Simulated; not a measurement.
# Na2LiTlBr6: a frozen normal mode, part 3 of 3

Aim: for Na2LiTlBr6, trace the energy along mode 1.

DFT PBEsol, scalar-relativistic, plane waves, PAW. The steps go on from the part before.

## 18. x = 0.098 Å

The input, input.yaml:

```yaml
crystal:
  lattice:
    - [0.0, 5.3439146667, 5.3439146667]
    - [5.3439146667, 0.0, 5.3439146667]
    - [5.3439146667, 5.3439146667, 0.0]
  atoms:
    - { symbol: Na, position: [0.7591225259, 0.7408774741, 0.7591225259] }
    - { symbol: Na, position: [0.2591225259, 0.2408774741, 0.2591225259] }
    - { symbol: Li, position: [0.5011752222, 0.4988247778, 0.5011752222] }
    - { symbol: Tl, position: [0.0002053069, -0.0002053069, 0.0002053069] }
    - { symbol: Br, position: [0.7445326303, 0.2554673697, 0.2526153217] }
    - { symbol: Br, position: [0.2526153217, 0.2554673697, 0.7445326303] }
    - { symbol: Br, position: [0.2526153217, 0.7473846783, 0.7445326303] }
    - { symbol: Br, position: [0.253955079, 0.746044921, 0.253955079] }
    - { symbol: Br, position: [0.7458723876, 0.2541276124, 0.7458723876] }
    - { symbol: Br, position: [0.7445326303, 0.7473846783, 0.2526153217] }
basis:
  ecutwfc: 420
kpoints:
  mp_grid: { grid: [6, 6, 6] }
hamiltonian:
  xc: pbesol
scf:
  occupations: { method: gaussian, width: 0.05 }
output:
  forces: true
  stress: true
  eigenvalues: true
```

The run is started by

```
$ dft run input.yaml --threads 2 --pin off --max-ram 5120MiB --backend cpu --events-out ev --progress --plain --runs-dir out
```

Output, shortened:

```text
[...]
SCF converged after 7 iterations
Free energy (F): -30878.973435 eV
[...]
E sigma→0 (E₀):  -30878.973435 eV
Fermi energy:    2.214145 eV
[...]
--- Forces (eV/Å), atoms counted from 1 ---
  atom   1  Na     0.00000000     0.05427311    -0.00000000
  atom   2  Na     0.00000000     0.05427311     0.00000000
  atom   3  Li     0.00000000     0.00216119     0.00000000
[...]
  atom   5  Br    -0.00015228    -0.02953083     0.00000000
  atom   6  Br     0.00000000    -0.02953083    -0.00015228
  atom   7  Br     0.00015228    -0.02953083     0.00000000
  atom   8  Br    -0.00000000    -0.00454339     0.00000000
[...]
--- Stress (GPa, compression-positive) ---
       -0.018108      -0.000000       0.000000
       -0.000000      -0.012033       0.000000
        0.000000       0.000000      -0.018108
  P = ⅓ Tr σ = -0.0161 GPa (-0.161 kbar)
--- Band table (eV; the first three rows and the last of 30) ---
[...]
```

It took 16 s on 2 threads of Arm Neoverse V2, shared host; peak memory 0.71 GiB.

## 19. Variant: occupations.width 0.3

Edit input.yaml of step 18 so:

```diff
@@ -23,6 +23,6 @@
 scf:
-  occupations: { method: gaussian, width: 0.05 }
+  occupations: { method: gaussian, width: 0.3 }
 output:
   forces: true
+  eigenvalues: true
   stress: true
-  eigenvalues: true
```

The run is started by

```
$ dft run input.yaml --threads 2 --pin off --max-ram 5120MiB --backend cpu --events-out ev --progress --plain --runs-dir out
```

Output, shortened:

```text
Warning: RAYON_NUM_THREADS=2 ignored (pool sized by the plan → 2); use --threads N
[...]
Pseudopotentials: kind: paw
Pseudopotential: Na, paw, valence charge 9, recommended cutoff 420 eV (normal), Na.paw
Pseudopotential: Li, paw, valence charge 3, recommended cutoff 420 eV (normal), Li.paw
Pseudopotential: Tl, paw, valence charge 13, recommended cutoff 420 eV (normal), Tl.paw
Pseudopotential: Br, paw, valence charge 7, recommended cutoff 420 eV (normal), Br.paw
[...]
  atom   5  Br     0.00479220    -0.02953231     0.00000000
  atom   6  Br     0.00000000    -0.02953231     0.00479220
  atom   7  Br    -0.00479220    -0.02953231     0.00000000
  atom   8  Br    -0.00000000     0.00041466     0.00000000
[...]
--- Stress (GPa, compression-positive) ---
       -0.010569      -0.000000       0.000000
       -0.000000      -0.004521       0.000000
        0.000000       0.000000      -0.010569
  P = ⅓ Tr σ = -0.0086 GPa (-0.086 kbar)
--- Band table (eV; the first three rows and the last of 30) ---
[...]
```

Run time: 15 s. Hardware: 2 threads of Arm Neoverse V2, shared host; peak memory 0.69 GiB.

| run | ending | energy change | pressure (GPa) | gap (eV) | force (eV/Å) | cycles | time |
| --- | --- | --- | --- | --- | --- | --- | --- |
| step 18 | converged | 0 | 0.0 | 0.59 | 0.05 | 7 | 16 s |
| variant | converged | +0.1 meV/atom (σ→0) | 0.0 | 0.59 | 0.05 | 7 | 15 s |

Changing the smearing leaves the energy as it was (+0.1 meV/atom).

## 20. The scan collected

The scan, with free energies counted from the undisturbed cell:

| x (Å) | ΔE (meV/cell) | force along the mode (eV/Å) | pressure (GPa) | gap on the mesh (eV) |
| --- | --- | --- | --- | --- |
| -0.260 | -43.1 | -0.319 | 0.0 | 0.58 |
| -0.130 | -11.1 | -0.169 | 0.0 | 0.58 |
| 0.000 | 0.0 | 0.000 | 0.0 | 0.59 |
| 0.065 | -2.8 | 0.086 | 0.0 | 0.59 |
| 0.098 | -6.3 | 0.128 | 0.0 | 0.59 |
| 0.163 | -17.2 | 0.209 | 0.0 | 0.58 |
| 0.195 | -24.6 | 0.247 | 0.0 | 0.58 |
| 0.228 | -33.3 | 0.285 | 0.0 | 0.58 |

Not run, since symmetry makes them alike: 0.260 repeats -0.260, -0.195 repeats 0.195, 0.130 repeats -0.130, -0.065 repeats 0.065. Energy, pressure and gap are the same there.

## 21. What came out

This closing draws on all 3 parts.

```
                                                                            quantity                                                                                             value
                                                     harmonic wavenumber of the mode                                                                                          82i cm⁻¹
                                  the same from the force at an amplitude of 0.065 Å                                                                                          81i cm⁻¹
                                                                lowest sampled point                                                    43.1 meV/cell below the start, at x = -0.260 Å
                          step 5, run with xc pbe, ecutwfc left out (against step 4)   converged; the pressure goes from 0.0 to 1.4 GPa; the gap on the mesh goes from 0.58 to 0.66 eV
step 7, run with total_charge -1, accuracy medium, ecutwfc left out (against step 6)                                                      converged, 10 SCF cycles; not a sound result
 step 10, run with hubbard.sites [{species: Na, l: f, u_eff: 30.0}] (against step 9)                                                                                           refused
   step 14, run with spin_polarized true, initial_magnetization 40 (against step 13)                                                                          converged, 14 SCF cycles
                        step 17, run with xc lda, ecutwfc left out (against step 16)  converged; the pressure goes from 0.0 to -1.2 GPa; the gap on the mesh goes from 0.58 to 0.48 eV
                           step 19, run with occupations.width 0.3 (against step 18)                                                                                     +0.1 meV/atom
```

**Reading.** The force at the smallest amplitude gives 81i cm⁻¹ against 82i cm⁻¹ from the phonon run, so the curve is close to a parabola there. As the imaginary wavenumber says, the energy falls along the mode, by 43.1 meV/cell at x = -0.260 Å, the end of the range, so the minimum lies farther out. Cell and other modes are frozen, so the relaxed gain would be larger. The gap on the mesh stays between 0.58 and 0.59 eV. Spin-orbit coupling is left out, which matters for the bands of Tl.
